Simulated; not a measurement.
# GeP2H (quartet): one geometry, many settings at a displaced geometry (v2)

Aim: run GeP2H (quartet) at one geometry under a spread of methods and options, and see what each costs and gives.

The runs use an electronic-structure code, Gaussian basis; the settings change from run to run.

28 further runs of the same task are left out: 5 for a known fault of the program, 12 that didn't finish, 11 set aside as unsound or not needed. Runs told in other sessions of the task aren't counted.

## (1) What is computed

The geometry is a PBE0/def2-TZVP stationary point (not a proven minimum) with its atoms shifted at random (size 0.100 Å). No spin-orbit coupling is included. The filled d shell of Ge may be among the frozen orbitals whatever the setting's name suggests.

4 atoms, charge 0, spin multiplicity 4.

Atoms are counted from 1 here; the program's logs count them from 0.

Bond lengths: Ge1–P2 2.289 Å, P2–P3 2.084 Å, P3–H4 1.379 Å. Angles: Ge1–P2–P3 111.0°, P2–P3–H4 94.9°.

## (2) NEVPT2(5,4)/STO-3G

Input file in.yaml:

```yaml
crystal:
  periodic: [false, false, false]
  atoms:
    - {symbol: Ge, position_ang: [0.057860, -0.149046, 1.319729]}
    - {symbol: P, position_ang: [-0.107014, 0.868229, -0.723678]}
    - {symbol: P, position_ang: [-0.030394, -0.531892, -2.264887]}
    - {symbol: H, position_ang: [0.052715, 0.405829, -3.272056]}
basis:
  gaussian: {orbitals: STO-3G, fitting: {mean_field: def2-universal-jkfit}}
magnetization: {spin_polarized: false, initial_magnetization: 3}
correlation: {method: sc_nevpt2, electrons: outside_noble_gas, active_space: {window: {electrons: 5, orbitals: 4}, states: [{multiplicity: 4, weights: [1, 1]}]}}
output: {forces: true}
```

Run with:

```bash
$ dft run in.yaml --threads 1 --pin off --events-out ev --progress --plain --max-ram 2393MiB
```

Standard output:

```text
Functional definition: HF
  name "HF"
  cite "Fock, Z. Phys. 61, 126 (1930) doi:10.1007/BF01340294"
  parent pbe
  exchange = exact_x
  correlation = 0
540 factors; integrals over basis functions are off by at most 1.6e-2 eV
mean field evaluation 1: about -74177.7041 eV, gradient 7.5e0 eV
mean field evaluation 2: about -74178.1350 eV, gradient 4.9e0 eV
mean field evaluation 4: about -74178.5291 eV, gradient 1.4e0 eV
mean field evaluation 8: about -74178.7600 eV, gradient 4.2e-1 eV
mean field evaluation 16: about -74178.8134 eV, gradient 1.0e0 eV
mean field evaluation 32: about -74178.9261 eV, gradient 2.2e-1 eV
mean field evaluation 64: about -74178.8904 eV, gradient 4.7e-1 eV
mean field -74178.94065402 eV, -2726.0257887432 hartree, gradient 1.9e-6 eV, S^2 3.750000; 10 other end points of the search recorded, 0 dependent functions left out
reference -74178.94065402 eV, -2726.0257887432 hartree; 33, 30 occupied and 4, 7 virtual orbitals, 540 factors
state -74178.88438442 eV, -2726.0237208738 hartree
state -74178.56259003 eV, -2726.0118951480 hartree
state -74178.88438442 eV, -2726.0237208738 hartree; corrected -74180.52851585 eV, -2726.0841415892 hartree
state -74178.56259003 eV, -2726.0118951480 hartree; corrected -74180.61363020 eV, -2726.0872694839 hartree
the calculation of the forces begins
Total energy: -74180.57107302 eV, -2726.0857055365 hartree
Atom 0 at     0.057860    -0.149046     1.319729 Å, force    -0.115090     0.503838    -1.427622 eV/Å
Atom 1 at    -0.107014     0.868229    -0.723678 Å, force     0.025188     1.141948     2.867127 eV/Å
Atom 2 at    -0.030394    -0.531892    -2.264887 Å, force     0.068082    -2.303903    -0.837457 eV/Å
Atom 3 at     0.052715     0.405829    -3.272056 Å, force     0.021819     0.658117    -0.602049 eV/Å
Dipole moment:    -0.012965     0.118927    -0.109956 e Å
```

Run time: 5 s. Hardware: 1 thread of Arm Neoverse V1, shared host.

From the report: 4 determinants; active occupations (of the averaged states) 1.50, 1.50, 1.00, 1.00.

## (3) NEVPT2(7,6)/STO-3G

Input file in.yaml:

```yaml
crystal:
  periodic: [false, false, false]
  atoms:
    - {symbol: Ge, position_ang: [0.057860, -0.149046, 1.319729]}
    - {symbol: P, position_ang: [-0.107014, 0.868229, -0.723678]}
    - {symbol: P, position_ang: [-0.030394, -0.531892, -2.264887]}
    - {symbol: H, position_ang: [0.052715, 0.405829, -3.272056]}
basis:
  gaussian: {orbitals: STO-3G}
magnetization: {spin_polarized: false, initial_magnetization: 3}
correlation: {method: sc_nevpt2, electrons: valence, active_space: {window: {electrons: 7, orbitals: 6}}}
```

Same command.

Standard output:

```text
Functional definition: HF
  name "HF"
  cite "Fock, Z. Phys. 61, 126 (1930) doi:10.1007/BF01340294"
  parent pbe
  exchange = exact_x
  correlation = 0
378 factors; integrals over basis functions are off by at most 2.0e-5 eV
mean field evaluation 1: about -74177.6493 eV, gradient 7.5e0 eV
mean field evaluation 2: about -74177.6785 eV, gradient 7.5e0 eV
mean field evaluation 4: about -74178.3346 eV, gradient 1.6e0 eV
mean field evaluation 8: about -74178.7246 eV, gradient 4.5e-1 eV
mean field evaluation 16: about -74178.9173 eV, gradient 1.9e-4 eV
mean field evaluation 32: about -74178.9162 eV, gradient 1.2e-1 eV
mean field evaluation 64: about -74178.6448 eV, gradient 6.5e-1 eV
mean field -74178.91734726 eV, -2726.0249322358 hartree, gradient 1.4e-6 eV, S^2 3.750000; 10 other end points of the search recorded, 0 dependent functions left out
reference -74178.91734726 eV, -2726.0249322358 hartree; 33, 30 occupied and 4, 7 virtual orbitals, 378 factors
state -74180.04028738 eV, -2726.0661995239 hartree
state -74180.04028738 eV, -2726.0661995239 hartree; corrected -74181.67272397 eV, -2726.1261904623 hartree
Total energy: -74181.67272397 eV, -2726.1261904623 hartree
```

Run time: 2.6 s. Hardware: 1 thread of Arm Neoverse V1, shared host.

From the report: 90 determinants; active occupations 1.95, 1.77, 1.04, 1.00, 0.98, 0.25.

## (4) NEVPT4(SD)(7,7)/STO-3G

in.yaml: that of step 3 with these lines changed.

```diff
@@ -10,2 +10,4 @@
 magnetization: {spin_polarized: false, initial_magnetization: 3}
-correlation: {method: sc_nevpt2, electrons: valence, active_space: {window: {electrons: 7, orbitals: 6}}}
+correlation: {method: fic_nevpt4_sd, electrons: valence, active_space: {window: {electrons: 7, orbitals: 7}}}
+accuracy: high
+scf: {lower_state_search: off}
```

Launched as before.

Standard output, shortened:

```text
Functional definition: HF
  name "HF"
  cite "Fock, Z. Phys. 61, 126 (1930) doi:10.1007/BF01340294"
  parent pbe
[...]
583 factors; integrals over basis functions are off by at most 3.0e-9 eV
[...]
mean field -74178.91748525 eV, -2726.0249373066 hartree, gradient 2.4e-8 eV, S^2 3.750000; 0 other end points of the search recorded, 0 dependent functions left out
reference -74178.91748525 eV, -2726.0249373066 hartree; 33, 30 occupied and 4, 7 virtual orbitals, 583 factors
state -74180.48865599 eV, -2726.0826767664 hartree
state -74180.48865599 eV, -2726.0826767664 hartree; corrected -74182.21420841 eV, -2726.1460896484 hartree
Total energy: -74182.21420841 eV, -2726.1460896484 hartree
Checks for a lower state left out: stability, starts, cluster_reference, orbital_swaps, neighbouring_geometries, increment
```

It took 3.7 s on 1 thread of Arm Neoverse V1, shared host.

From the report: 441 determinants; active occupations 1.95, 1.76, 1.02, 1.00, 0.99, 0.25, 0.03.

## (5) CCSD on UHF/cc-pVDZ

Input file in.yaml:

```yaml
crystal:
  periodic: [false, false, false]
  atoms:
    - {symbol: Ge, position_ang: [0.057860, -0.149046, 1.319729]}
    - {symbol: P, position_ang: [-0.107014, 0.868229, -0.723678]}
    - {symbol: P, position_ang: [-0.030394, -0.531892, -2.264887]}
    - {symbol: H, position_ang: [0.052715, 0.405829, -3.272056]}
basis:
  gaussian: {orbitals: cc-pVDZ}
magnetization: {spin_polarized: true, initial_magnetization: 3}
correlation: {method: ccsd, electrons: valence}
scf: {omitted_lower_state_checks: [cluster_reference]}
```

Launched as before.

Standard output, shortened:

```text
Functional definition: HF
  name "HF"
  cite "Fock, Z. Phys. 61, 126 (1930) doi:10.1007/BF01340294"
  parent pbe
[...]
758 factors; integrals over basis functions are off by at most 1.1e-3 eV
[...]
mean field -75030.70686150 eV, -2757.3276195204 hartree, gradient 4.0e-6 eV, S^2 4.091214; 11 other end points of the search recorded, 0 dependent functions left out
19 core orbitals not correlated: weight in the atoms' cores, before any rotation towards them, 1.000 or more for the frozen orbitals, at most 0.000 for the correlated occupied ones
reference -75030.70686150 eV, -2757.3276195204 hartree; 14, 11 occupied and 35, 38 virtual orbitals, 758 factors
second order -7.49150013 eV of doubles, -0.00000000 eV of singles
cycle   1  -8.22634098 eV  change   -7.3e-1 eV  update   1.2e-1
[...]
cycle  16  -8.86470223 eV  change    7.7e-7 eV  update   3.0e-5
Total energy: -75039.57156373 eV, -2757.6533913187 hartree
Checks for a lower state left out: cluster_reference
```

Wall time 25 s (1 thread of Arm Neoverse V1, shared host).

From the report: ⟨S²⟩ of the determinant 4.091 (pure quartet: 3.75); correlation -8.8647 eV; T1 0.043; largest double amplitude 0.09.

## (6) CCSD(T) on ROHF/cc-pVDZ

in.yaml: that of step 5 with these lines changed.

```diff
@@ -9,4 +9,3 @@
   gaussian: {orbitals: cc-pVDZ}
-magnetization: {spin_polarized: true, initial_magnetization: 3}
-correlation: {method: ccsd, electrons: valence}
-scf: {omitted_lower_state_checks: [cluster_reference]}
+magnetization: {spin_polarized: false, initial_magnetization: 3}
+correlation: {method: ccsd_t, electrons: valence}
```

The command is unchanged.

Standard output, shortened:

```text
Functional definition: HF
  name "HF"
  cite "Fock, Z. Phys. 61, 126 (1930) doi:10.1007/BF01340294"
  parent pbe
[...]
758 factors; integrals over basis functions are off by at most 1.1e-3 eV
[...]
mean field -75030.33305797 eV, -2757.3138824941 hartree, gradient 2.8e-6 eV, S^2 3.750000; 16 other end points of the search recorded, 0 dependent functions left out
[...]
determinant -75030.33305797 eV, -2757.3138824941 hartree, with singles and doubles -75039.50771468 eV, -2757.6510449092 hartree
determinant -75029.98240038 eV, -2757.3009960652 hartree, with singles and doubles -75038.64816578 eV, -2757.6194570700 hartree
determinant -75029.62855765 eV, -2757.2879925849 hartree, with singles and doubles -75038.37008853 eV, -2757.6092379193 hartree
determinant -75027.04231771 eV, -2757.1929500200 hartree, with singles and doubles -75035.87897017 eV, -2757.5176910084 hartree
19 core orbitals not correlated: weight in the atoms' cores, before any rotation towards them, 1.000 or more for the frozen orbitals, at most 0.000 for the correlated occupied ones
reference -75030.33305797 eV, -2757.3138824941 hartree; 14, 11 occupied and 35, 38 virtual orbitals, 758 factors
second order -7.78972545 eV of doubles, -0.17077115 eV of singles
cycle   1  -9.17572302 eV  change   -1.1e-3 eV  update   1.2e-2
[...]
cycle  13  -9.20939470 eV  change    1.7e-5 eV  update   2.5e-5
perturbative correction -0.48635123 eV, -0.0178730781 hartree
Total energy: -75040.02880390 eV, -2757.6701945851 hartree
```

Run time: 63 s. Hardware: 1 thread of Arm Neoverse V1, shared host.

From the report: correlation -9.6957 eV; T1 0.057; largest double amplitude 0.08.

## (7) CISD/cc-pVDZ

in.yaml: that of step 6 with these lines changed.

```diff
@@ -8,4 +8,5 @@
 basis:
-  gaussian: {orbitals: cc-pVDZ}
+  gaussian: {orbitals: cc-pVDZ, point_charges: [{charge: -0.50, position_ang: [2.934, -0.594, -0.031]}]}
 magnetization: {spin_polarized: false, initial_magnetization: 3}
-correlation: {method: ccsd_t, electrons: valence}
+correlation: {active_space: {ras: {orbitals: [6, 3, 35], electrons: 15, max_holes: 2, max_particles: 2}, fixed_orbitals: true}}
+scf: {lower_state_search: off}
```

Launched as before.

Standard output, shortened:

```text
Functional definition: HF
  name "HF"
  cite "Fock, Z. Phys. 61, 126 (1930) doi:10.1007/BF01340294"
  parent pbe
[...]
758 factors; integrals over basis functions are off by at most 1.1e-3 eV
[...]
mean field -75030.53619243 eV, -2757.3213475479 hartree, gradient 6.2e-6 eV, S^2 3.750000; 0 other end points of the search recorded, 0 dependent functions left out
reference -75030.53619243 eV, -2757.3213475479 hartree; 33, 30 occupied and 35, 38 virtual orbitals, 758 factors
state -75037.94889275 eV, -2757.5937592602 hartree
Total energy: -75037.94889275 eV, -2757.5937592602 hartree
Checks for a lower state left out: stability, starts, cluster_reference, orbital_swaps, neighbouring_geometries, increment
```

It took 41 s on 1 thread of Arm Neoverse V1, shared host.

From the report: 579,664 determinants.

## (8) MP2 on UHF/cc-pVDZ

Input file in.yaml:

```yaml
crystal:
  periodic: [false, false, false]
  atoms:
    - {symbol: Ge, position_ang: [0.057860, -0.149046, 1.319729]}
    - {symbol: P, position_ang: [-0.107014, 0.868229, -0.723678]}
    - {symbol: P, position_ang: [-0.030394, -0.531892, -2.264887]}
    - {symbol: H, position_ang: [0.052715, 0.405829, -3.272056]}
basis:
  gaussian: {orbitals: cc-pVDZ}
magnetization: {spin_polarized: true, initial_magnetization: 3}
correlation: {method: mp2, electrons: outside_noble_gas}
accuracy: high
output: {forces: true}
```

Same command.

Standard output, shortened:

```text
Functional definition: HF
  name "HF"
  cite "Fock, Z. Phys. 61, 126 (1930) doi:10.1007/BF01340294"
  parent pbe
[...]
1412 factors; integrals over basis functions are off by at most 4.4e-9 eV
[...]
mean field -75030.70702057 eV, -2757.3276253663 hartree, gradient 1.7e-8 eV, S^2 4.091209; 11 other end points of the search recorded, 0 dependent functions left out
24 core orbitals not correlated: weight in the atoms' cores, before any rotation towards them, 0.999 or more for the frozen orbitals, at most 0.000 for the correlated occupied ones
reference -75030.70702057 eV, -2757.3276253663 hartree; 9, 6 occupied and 35, 38 virtual orbitals, 1412 factors
second order -7.02147437 eV of doubles, -0.00000000 eV of singles
[...]
Total energy: -75037.72849494 eV, -2757.5856597899 hartree
Atom 0 at     0.057860    -0.149046     1.319729 Å, force    -0.019579     0.388426    -0.096578 eV/Å
Atom 1 at    -0.107014     0.868229    -0.723678 Å, force     0.040503    -0.656390     0.369874 eV/Å
Atom 2 at    -0.030394    -0.531892    -2.264887 Å, force    -0.130908    -0.547528     0.709414 eV/Å
Atom 3 at     0.052715     0.405829    -3.272056 Å, force     0.109985     0.815492    -0.982710 eV/Å
Dipole moment:     0.056799     0.144313     0.045200 e Å
```

Run time: 35 s. Hardware: 1 thread of Arm Neoverse V1, shared host; peak memory 0.32 GiB.

From the report: ⟨S²⟩ of the determinant 4.091 (pure quartet: 3.75).

## (9) HF (ROHF)/cc-pVDZ

in.yaml: that of step 8 with these lines changed.

```diff
@@ -9,5 +9,4 @@
   gaussian: {orbitals: cc-pVDZ}
-magnetization: {spin_polarized: true, initial_magnetization: 3}
-correlation: {method: mp2, electrons: outside_noble_gas}
-accuracy: high
-output: {forces: true}
+magnetization: {spin_polarized: false, initial_magnetization: 3}
+hamiltonian: {xc: hf}
+output: {orbitals: {seedname: orbitals}}
```

The command is unchanged.

Standard output, shortened:

```text
Functional definition: HF
  name "HF"
  cite "Fock, Z. Phys. 61, 126 (1930) doi:10.1007/BF01340294"
  parent pbe
[...]
758 factors; integrals over basis functions are off by at most 1.1e-3 eV
[...]
mean field -75030.33305797 eV, -2757.3138824941 hartree, gradient 9.7e-6 eV, S^2 3.750000; 5 other end points of the search recorded, 0 dependent functions left out
reference -75030.33305797 eV, -2757.3138824941 hartree; 33, 30 occupied and 35, 38 virtual orbitals, 758 factors
Total energy: -75030.33305797 eV, -2757.3138824941 hartree
```

Run time: 8.5 s. Hardware: 1 thread of Arm Neoverse V1, shared host.

## (10) MP2 on UHF/6-31G

in.yaml: that of step 9 with these lines changed.

```diff
@@ -8,5 +8,6 @@
 basis:
-  gaussian: {orbitals: cc-pVDZ}
-magnetization: {spin_polarized: false, initial_magnetization: 3}
-hamiltonian: {xc: hf}
-output: {orbitals: {seedname: orbitals}}
+  gaussian: {orbitals: 6-31G}
+magnetization: {spin_polarized: true, initial_magnetization: 3}
+correlation: {method: mp2, electrons: outside_noble_gas}
+accuracy: high
+scf: {lower_state_search: off}
```

Launched as before.

Standard output, shortened:

```text
Functional definition: HF
  name "HF"
  cite "Fock, Z. Phys. 61, 126 (1930) doi:10.1007/BF01340294"
  parent pbe
[...]
1045 factors; integrals over basis functions are off by at most 5.4e-9 eV
[...]
mean field -75019.28515794 eV, -2756.9078796565 hartree, gradient 2.1e-8 eV, S^2 3.797206; 0 other end points of the search recorded, 0 dependent functions left out
24 core orbitals not correlated: weight in the atoms' cores, before any rotation towards them, 0.999 or more for the frozen orbitals, at most 0.000 for the correlated occupied ones
reference -75019.28515794 eV, -2756.9078796565 hartree; 9, 6 occupied and 24, 27 virtual orbitals, 1045 factors
second order -3.40547959 eV of doubles, -0.00000000 eV of singles
Total energy: -75022.69063753 eV, -2757.0330287232 hartree
Checks for a lower state left out: stability, starts, cluster_reference, orbital_swaps, neighbouring_geometries, increment
```

Run time: 2.1 s. Hardware: 1 thread of Arm Neoverse V1, shared host.

From the report: ⟨S²⟩ of the determinant 3.797 (pure quartet: 3.75).

## (11) The runs in one table

```csv
level,correlated,functions,energy (eV),time
"NEVPT2(5,4)/STO-3G (mean of several states)",outside noble gas,37,-74180.5711,5 s
"NEVPT2(7,6)/STO-3G",valence,37,-74181.6727,2.6 s
"NEVPT4(SD)(7,7)/STO-3G",valence,37,-74182.2142,3.7 s
CCSD on UHF/cc-pVDZ,valence,68,-75039.5716,25 s
CCSD(T) on ROHF/cc-pVDZ,valence,68,-75040.0288,63 s
CISD/cc-pVDZ (beside a point charge),outside noble gas,68,-75037.9489,41 s
MP2 on UHF/cc-pVDZ,outside noble gas,68,-75037.7285,35 s
HF (ROHF)/cc-pVDZ,,68,-75030.3331,8.5 s
MP2 on UHF/6-31G,outside noble gas,57,-75022.6906,2.1 s
```

## (12) Summary of results

| quantity | value |
| --- | --- |
| runs | 9 |
| quickest | MP2 on UHF/6-31G, 2.1 s |
| slowest | CCSD(T) on ROHF/cc-pVDZ, 63 s |

What this shows: Total energies in different bases, with other cores or another treatment of relativity can't be set against each other. «valence» and «outside noble gas» are the program's key words; the logs give how many orbitals each freezes, and for Ga to Kr the 3d shell needn't follow the word's plain sense. CCSD(T) on ROHF/cc-pVDZ took 30 times as long as MP2 on UHF/6-31G; the jobs differ in more than the method.
